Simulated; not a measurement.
# GaH3 (quintet): inputs that go wrong

2 inputs are run for GaH3 (quintet) as typed; the log has to tell whether the result can be used and what must change.

Method: the settings change from run to run; program: unnamed code, Gaussian basis.

25 further runs of the same task are left out: 5 for a known fault of the program, 7 that didn't finish, 13 set aside as unsound or not needed.

**1. The system**

The geometry is a PBE0/def2-TZVP stationary point (not a proven minimum) of the parent state, kept for this charge and spin. No spin-orbit coupling is included. The filled d shell of Ga may be among the frozen orbitals whatever the setting's name suggests; the logs give the count.

4 atoms, charge 0, spin multiplicity 5.

Atoms are counted from 1 here; the program's logs count them from 0.

Bond lengths: Ga1–H2 1.585 Å, Ga1–H3 1.955 Å, Ga1–H4 1.955 Å, H3–H4 0.811 Å. Angles: H2–Ga1–H3 100.5°, H2–Ga1–H4 100.5°, H3–Ga1–H4 23.9°, Ga1–H3–H4 78.0°, Ga1–H4–H3 78.0°.

**2. Input 1**

Input file in.yaml:

```yaml
crystal:
  periodic: [false, false, false]
  atoms:
    - {symbol: Ga, position_ang: [0.000000, 0.027726, -0.045695]}
    - {symbol: H, position_ang: [0.000000, -1.477599, -0.541473]}
    - {symbol: H, position_ang: [0.405418, -0.220158, 1.851181]}
    - {symbol: H, position_ang: [-0.405418, -0.220158, 1.851181]}
basis:
  gaussian: {orbitals: STO-3G}
magnetization: {spin_polarized: false, initial_magnetization: 4}
correlation: {method: sc_nevpt2, electrons: outside_noble_gas, active_space: {window: {electrons: 4, orbitals: 5}}}
scf: {lower_state_search: light}
frozen_core: true
```

Launch:

```sh
$ dft run in.yaml --threads 1 --pin off --events-out ev --progress --plain --max-ram 2393MiB
```

The program printed:

```text
Error: YAML parse error: error: line 13 column 1: unknown field `frozen_core`, expected one of crystal, accuracy, basis, kpoints, hamiltonian, magnetization, projection, total_charge, correlation, batch, efield, external_charges, scf, relax, neb, saddle, md, ramp, phonons, dielectric, real_time, elastic, magnetic_configurations, gw, evaluate, workflow, output, checkpoint, execution
  --> <input>:13:1
   |
11 | correlation: {method: sc_nevpt2, electrons: outside_noble_gas, ac…
12 | scf: {lower_state_search: light}
13 | frozen_core: true
   | ^ unknown field `frozen_core`, expected one of crystal, accuracy, basis, kpoints, hamiltonian, magnetization, projection, total_charge, correlation, batch, efield, external_charges, scf, relax, neb, saddle, md, ramp, phonons, dielectric, real_time, elastic, magnetic_configurations, gw, evaluate, workflow, output, checkpoint, execution
```

It took 0.03 s on 1 thread of Intel Xeon 6975P-C, shared host.

**Diagnosis.** The run was refused. The input holds a key that the program doesn't read here. Cure: remove it or spell it as the reference does.

**3. Input 2**

Input file in.yaml:

```yaml
crystal:
  periodic: [false, false, false]
  atoms:
    - {symbol: Ga, position_ang: [0.300000, -1.177599, -0.241473]}
    - {symbol: H, position_ang: [0.000000, -1.477599, -0.541473]}
    - {symbol: H, position_ang: [0.405418, -0.220158, 1.851181]}
    - {symbol: H, position_ang: [-0.405418, -0.220158, 1.851181]}
basis:
  gaussian: {orbitals: def2-mTZVP}
magnetization: {spin_polarized: true, initial_magnetization: 4}
correlation: {method: ccsdt_q, electrons: outside_noble_gas}
scf: {omitted_lower_state_checks: [cluster_reference]}
```

Same command.

The program printed, cut to the lines that bear on the results:

```text
Functional definition: HF
  name "HF"
  cite "Fock, Z. Phys. 61, 126 (1930) doi:10.1007/BF01340294"
  parent pbe
[...]
700 factors; integrals over basis functions are off by at most 1.6e-7 eV
[...]
mean field -52308.46519073 eV, -1922.3006398081 hartree, gradient 2.5e-6 eV, S^2 6.003928; 2 other end points of the search recorded, 0 dependent functions left out
14 core orbitals not correlated: weight in the atoms' cores, before any rotation towards them, 0.981 or more for the frozen orbitals, at most 0.005 for the correlated occupied ones
reference -52308.46519073 eV, -1922.3006398081 hartree; 5, 1 occupied and 26, 30 virtual orbitals, 700 factors
second order -0.99693367 eV of doubles, -0.00000000 eV of singles
cycle   1  -1.25914492 eV  change   -2.6e-1 eV  update   4.3e-2
[...]
cycle  17  -1.40217192 eV  change   -3.8e-7 eV  update   4.7e-7
perturbative correction -0.00020421 eV, -0.0000075046 hartree
Total energy: -52309.86756686 eV, -1922.3521761803 hartree
Checks for a lower state left out: cluster_reference
```

It took 2.2 s on 1 thread of Intel Xeon 6975P-C, shared host.

Diagnosis: The run converged, which proves nothing about the input. One atom lies on top of another. The shortest distance is 0.52 Å, against 0.81 Å in the geometry of step 1. Its energy belongs to another geometry. Cure: restore its position.

**4. How the runs ended**

```csv
input,level,ended,cause,time
1,"NEVPT2(4,5)/STO-3G",refused,the input holds a key that the program doesn't read here,0.03 s
2,CCSDT(Q) on UHF/def2-mTZVP,converged,one atom lies on top of another,2.2 s
```

1 refused, 1 converged. The input that converges on a wrong geometry or spin is the dangerous one: no error points at it, so geometry and ⟨S²⟩ have to be checked.
